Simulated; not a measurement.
**CH₈BNSi: one molecule under many settings**

How do the results and run time of CH₈BNSi respond when the settings are drawn wide?

The runs use an electronic-structure code, Gaussian basis; the settings change from run to run.

## Step 1: The relaxed structure

The geometry comes from an earlier relaxation with PBE0-D4 in a triple-zeta def2 set; it is a stationary point, not always the lowest conformer.

12 atoms, charge 0, spin multiplicity 1.

Atoms are counted from 1 here; the program's logs count them from 0.

Bond lengths: B1–N2 1.397 Å, B1–H5 1.199 Å, B1–H6 1.198 Å, N2–Si3 1.750 Å, N2–H7 1.011 Å, Si3–C4 1.864 Å, Si3–H8 1.489 Å, Si3–H9 1.483 Å, C4–H10 1.093 Å, C4–H11 1.093 Å, C4–H12 1.092 Å. Angles: N2–B1–H5 119.8°, N2–B1–H6 119.0°, H5–B1–H6 121.2°, B1–N2–Si3 126.8°, B1–N2–H7 116.5°, Si3–N2–H7 116.6°, N2–Si3–C4 111.8°, N2–Si3–H8 108.3°, N2–Si3–H9 106.7°, C4–Si3–H8 109.1°, C4–Si3–H9 111.1°, H8–Si3–H9 109.8°, Si3–C4–H10 110.5°, Si3–C4–H11 111.1°, Si3–C4–H12 110.8°, H10–C4–H11 107.9°, H10–C4–H12 108.3°, H11–C4–H12 108.2°.

Geometry (Å):

```
B     0.0402   -0.3572    2.1777
N     0.6466   -0.3979    0.9193
Si    0.3456    0.6807   -0.4251
C    -0.6250   -0.1564   -1.7785
H     0.3296   -1.1749    3.0049
H    -0.7654    0.5002    2.4063
H     1.3209   -1.1356    0.7666
H     1.6581    1.1265   -0.9701
H    -0.3932    1.8454    0.1188
H    -0.7840    0.5285   -2.6159
H    -0.0953   -1.0335   -2.1589
H    -1.6012   -0.4810   -1.4111
```

## Step 2: PBE/6-31++G**

This run has atoms shaken by 0.03 Å, the search for lower states set to full.

File in.yaml:

```yaml
crystal:
  periodic: [false, false, false]
  atoms:
    - {symbol: B, position_ang: [0.070561, -0.313916, 2.153460]}
    - {symbol: N, position_ang: [0.613647, -0.399714, 0.878228]}
    - {symbol: Si, position_ang: [0.408632, 0.665951, -0.486984]}
    - {symbol: C, position_ang: [-0.605652, -0.124052, -1.807753]}
    - {symbol: H, position_ang: [0.330031, -1.120524, 3.035028]}
    - {symbol: H, position_ang: [-0.788642, 0.509708, 2.373873]}
    - {symbol: H, position_ang: [1.300579, -1.085315, 0.767184]}
    - {symbol: H, position_ang: [1.684369, 1.161032, -0.967384]}
    - {symbol: H, position_ang: [-0.342194, 1.884674, 0.112505]}
    - {symbol: H, position_ang: [-0.827153, 0.507417, -2.600633]}
    - {symbol: H, position_ang: [-0.057622, -0.984311, -2.147265]}
    - {symbol: H, position_ang: [-1.590023, -0.505022, -1.444908]}
basis:
  gaussian: {orbitals: "6-31++G**"}
hamiltonian: {xc: {name: PBE}}
scf: {lower_state_search: full}
```

Launch:

```bash
$ dft run in.yaml --threads 2 --pin off --events-out ev --progress --plain --max-ram 32768MiB --backend cpu
```

The log of the run:

```text
Functional definition: PBE
  name "PBE"
  cite "Perdew, Burke & Ernzerhof, Phys. Rev. Lett. 77, 3865 (1996) doi:10.1103/PhysRevLett.77.3865"
  parent pbe
  parameter kappa = 0.804
  parameter beta = 0.06672455060314922
  exchange = pbe_x(kappa = kappa, mu = beta*pi^2/3)
  correlation = pbe_c(beta = beta)
1304 factors; their error is unknown
mean field evaluation 1: about -11185.0978 eV, gradient 9.0e1 eV
mean field evaluation 2: about -11140.1857 eV, gradient 1.5e2 eV
mean field evaluation 4: about -11202.9504 eV, gradient 1.6e1 eV
mean field evaluation 8: about -11203.5265 eV, gradient 2.1e-1 eV
mean field evaluation 16: about -11203.4641 eV, gradient 1.0e-4 eV
mean field -11203.46407272 eV, -411.7197106919 hartree, gradient 2.2e-5 eV, S^2 0.000000; 0 other end points of the search recorded, 0 dependent functions left out
reference -11203.46417078 eV, -411.7197142953 hartree; 20, 20 occupied and 108, 108 virtual orbitals, 1304 factors
Total energy: -11203.46417078 eV, -411.7197142953 hartree
```

It took 2.3 s on 2 threads, shared host.

## Step 3: SPW92/aug-pcseg-2

Set apart from the defaults: density fitting with cc-pVTZ-jkfit.

File in.yaml:

```yaml
crystal:
  periodic: [false, false, false]
  atoms:
    - {symbol: B, position_ang: [0.040197, -0.357235, 2.177726]}
    - {symbol: N, position_ang: [0.646581, -0.397853, 0.919301]}
    - {symbol: Si, position_ang: [0.345571, 0.680703, -0.425101]}
    - {symbol: C, position_ang: [-0.624990, -0.156373, -1.778540]}
    - {symbol: H, position_ang: [0.329617, -1.174904, 3.004921]}
    - {symbol: H, position_ang: [-0.765375, 0.500175, 2.406340]}
    - {symbol: H, position_ang: [1.320917, -1.135617, 0.766559]}
    - {symbol: H, position_ang: [1.658078, 1.126536, -0.970057]}
    - {symbol: H, position_ang: [-0.393213, 1.845386, 0.118751]}
    - {symbol: H, position_ang: [-0.784013, 0.528455, -2.615854]}
    - {symbol: H, position_ang: [-0.095331, -1.033505, -2.158947]}
    - {symbol: H, position_ang: [-1.601238, -0.480967, -1.411098]}
basis:
  gaussian: {orbitals: aug-pcseg-2, fitting: {mean_field: cc-pVTZ-jkfit}}
hamiltonian: {xc: {name: SPW92}}
```

Launch:

```bash
$ dft run in.yaml --threads 2 --pin off --events-out ev --progress --plain --max-ram 32768MiB --backend cuda --devices 0, --max-vram 18GiB
```

The log of the run:

```text
Functional definition: SPW92
  name "SPW92"
  cite "Dirac, Proc. Camb. Phil. Soc. 26, 376 (1930) doi:10.1017/S0305004100016108"
  cite "Slater, Phys. Rev. 81, 385 (1951) doi:10.1103/PhysRev.81.385"
  cite "Perdew & Wang, Phys. Rev. B 45, 13244 (1992) doi:10.1103/PhysRevB.45.13244"
  exchange = slater_x
  correlation = pw_c
598 factors; integrals over basis functions are off by at most 8.2e-1 eV
mean field evaluation 1: about -11131.8335 eV, gradient 9.6e1 eV
mean field evaluation 2: about -11080.4103 eV, gradient 1.6e2 eV
mean field evaluation 4: about -11150.7606 eV, gradient 1.9e1 eV
mean field evaluation 8: about -11151.6086 eV, gradient 3.2e-1 eV
mean field evaluation 16: about -11151.6089 eV, gradient 3.0e-5 eV
mean field -11151.60892933 eV, -409.8140693209 hartree, gradient 3.0e-5 eV, S^2 0.000000; 0 other end points of the search recorded, 0 dependent functions left out
reference -11151.60900206 eV, -409.8140719935 hartree; 20, 20 occupied and 352, 352 virtual orbitals, 598 factors
Total energy: -11151.60900206 eV, -409.8140719935 hartree
```

Wall time 3.4 s (1 × H100 (card shared with other runs) with 2 threads, shared host); peak host memory 0.81 GiB.

## Step 4: PBE0-DH/cc-pVTZ

Set apart from the defaults: charge -1, multiplicity 2, a grid of angular degree 11, the search for lower states set to light.

in.yaml: that of step 3 with these lines changed.

```diff
@@ -16,3 +16,6 @@
 basis:
-  gaussian: {orbitals: aug-pcseg-2, fitting: {mean_field: cc-pVTZ-jkfit}}
-hamiltonian: {xc: {name: SPW92}}
+  gaussian: {orbitals: cc-pVTZ, final_grid: {core_spheres: 5, valence_spheres: 4, degree: 11}}
+total_charge: -1
+magnetization: {spin_polarized: true, initial_magnetization: 1}
+hamiltonian: {xc: {name: PBE0-DH}}
+scf: {lower_state_search: light}
```

Launch:

```bash
$ dft run in.yaml --threads 2 --pin off --events-out ev --progress --plain --max-ram 32768MiB --backend cpu
```

The log of the run, cut to the lines that bear on the results:

```text
Functional definition: PBE0-DH
  name "PBE0-DH"
  cite "Brémond & Adamo, J. Chem. Phys. 135, 024106 (2011) doi:10.1063/1.3604569"
  cite "Perdew, Burke & Ernzerhof, Phys. Rev. Lett. 77, 3865 (1996) doi:10.1103/PhysRevLett.77.3865"
[...]
1323 factors; integrals over basis functions are off by at most 9.8e-4 eV
[...]
mean field -11202.22448382 eV, -411.6741566399 hartree, gradient 2.0e-6 eV, S^2 0.754851; 6 other end points of the search recorded, 0 dependent functions left out
8 core orbitals not correlated: weight in the atoms' cores, before any rotation towards them, 1.000 or more for the frozen orbitals, at most 0.000 for the correlated occupied ones
reference -11202.22450904 eV, -411.6741575668 hartree; 13, 12 occupied and 215, 216 virtual orbitals, 1323 factors
second order -21.64272234 eV of doubles, -0.00000000 eV of singles
Total energy: -11204.92984934 eV, -411.7735769888 hartree
```

It took 25 s on 2 threads, shared host; peak memory 0.82 GiB.

⟨S²⟩ 0.755.

## Step 5: BHLYP/6-31G*

Set apart from the defaults: D3(BJ) dispersion.

in.yaml: that of step 4 with these lines changed.

```diff
@@ -16,6 +16,4 @@
 basis:
-  gaussian: {orbitals: cc-pVTZ, final_grid: {core_spheres: 5, valence_spheres: 4, degree: 11}}
-total_charge: -1
-magnetization: {spin_polarized: true, initial_magnetization: 1}
-hamiltonian: {xc: {name: PBE0-DH}}
-scf: {lower_state_search: light}
+  gaussian: {orbitals: "6-31G*"}
+hamiltonian: {xc: {name: BHLYP}, dispersion: d3bj}
+output: {forces: true}
```

Launched as before.

The log of the run, cut to the lines that bear on the results:

```text
Functional definition: BHLYP
  name "BHLYP"
  cite "Becke, J. Chem. Phys. 98, 1372 (1993) doi:10.1063/1.464304"
  cite "Becke, Phys. Rev. A 38, 3098 (1988) doi:10.1103/PhysRevA.38.3098"
  cite "Lee, Yang & Parr, Phys. Rev. B 37, 785 (1988) doi:10.1103/PhysRevB.37.785"
[...]
840 factors; integrals over basis functions are off by at most 8.5e-4 eV
[...]
mean field -11210.49686093 eV, -411.9781608916 hartree, gradient 2.1e-5 eV, S^2 0.000000; 0 other end points of the search recorded, 0 dependent functions left out
[...]
reference -11210.49702509 eV, -411.9781669241 hartree; 20, 20 occupied and 60, 60 virtual orbitals, 840 factors
Total energy: -11210.81390944 eV, -411.9898122092 hartree
Atom 0 at     0.040197    -0.357235     2.177726 Å, force    -0.060676     0.001404     0.138232 eV/Å
Atom 1 at     0.646581    -0.397853     0.919301 Å, force     0.118565    -0.137158    -0.010550 eV/Å
Atom 2 at     0.345571     0.680703    -0.425101 Å, force     0.131563     0.247243     0.087401 eV/Å
Atom 3 at    -0.624990    -0.156373    -1.778540 Å, force    -0.101448    -0.069652    -0.157945 eV/Å
Atom 4 at     0.329617    -1.174904     3.004921 Å, force    -0.057475     0.138859    -0.125692 eV/Å
Atom 5 at    -0.765375     0.500175     2.406340 Å, force     0.139500    -0.162141    -0.018588 eV/Å
Atom 6 at     1.320917    -1.135617     0.766559 Å, force    -0.143202     0.146102     0.051867 eV/Å
Atom 7 at     1.658078     1.126536    -0.970057 Å, force    -0.175845    -0.046483     0.060371 eV/Å
Atom 8 at    -0.393213     1.845386     0.118751 Å, force     0.104171    -0.154589    -0.093077 eV/Å
Atom 9 at    -0.784013     0.528455    -2.615854 Å, force     0.002067    -0.136177     0.115770 eV/Å
Atom 10 at    -0.095331    -1.033505    -2.158947 Å, force    -0.113740     0.132831     0.043421 eV/Å
Atom 11 at    -1.601238    -0.480967    -1.411098 Å, force     0.156520     0.039761    -0.091210 eV/Å
Dipole moment:     0.095453    -0.159424    -0.341344 e Å
```

Wall time 2.2 s (2 threads, shared host).

Largest force 0.293 eV/Å, dipole 1.87 D.

## Step 6: BLYP/pcseg-2

Set apart from the defaults: density fitting with def2-universal-jkfit, D3(BJ) dispersion.

in.yaml: that of step 5 with these lines changed.

```diff
@@ -16,4 +16,3 @@
 basis:
-  gaussian: {orbitals: "6-31G*"}
-hamiltonian: {xc: {name: BHLYP}, dispersion: d3bj}
-output: {forces: true}
+  gaussian: {orbitals: pcseg-2, fitting: {mean_field: def2-universal-jkfit}}
+hamiltonian: {xc: {name: BLYP}, dispersion: d3bj}
```

The command is unchanged.

The log of the run:

```text
Functional definition: BLYP
  name "BLYP"
  cite "Becke, Phys. Rev. A 38, 3098 (1988) doi:10.1103/PhysRevA.38.3098"
  cite "Lee, Yang & Parr, Phys. Rev. B 37, 785 (1988) doi:10.1103/PhysRevB.37.785"
  parameter beta = 0.0042
  parameter a = 0.04918
  parameter b = 0.132
  parameter c = 0.2533
  parameter d = 0.349
  exchange = b88_x(beta = beta)
  correlation = lyp_c(a = a, b = b, c = c, d = d)
499 factors; integrals over basis functions are off by at most 1.2e0 eV
mean field evaluation 1: about -11193.8835 eV, gradient 9.5e1 eV
mean field evaluation 2: about -11144.0903 eV, gradient 1.5e2 eV
mean field evaluation 4: about -11212.2874 eV, gradient 1.9e1 eV
mean field evaluation 8: about -11213.0702 eV, gradient 2.7e-1 eV
mean field evaluation 16: about -11213.0705 eV, gradient 2.3e-5 eV
mean field -11213.07046414 eV, -412.0727390649 hartree, gradient 2.3e-5 eV, S^2 0.000000; 0 other end points of the search recorded, 0 dependent functions left out
reference -11213.07091429 eV, -412.0727556076 hartree; 20, 20 occupied and 216, 216 virtual orbitals, 499 factors
Total energy: -11213.55794335 eV, -412.0906535955 hartree
```

Wall time 3.4 s (2 threads, shared host).

[end of part 1 of 2]

Hardware used for the timed runs behind this: 2 threads (processor not recorded), plus one NVIDIA H100 GPU for one of the runs. Some GPUs were shared, and the program was a development build.
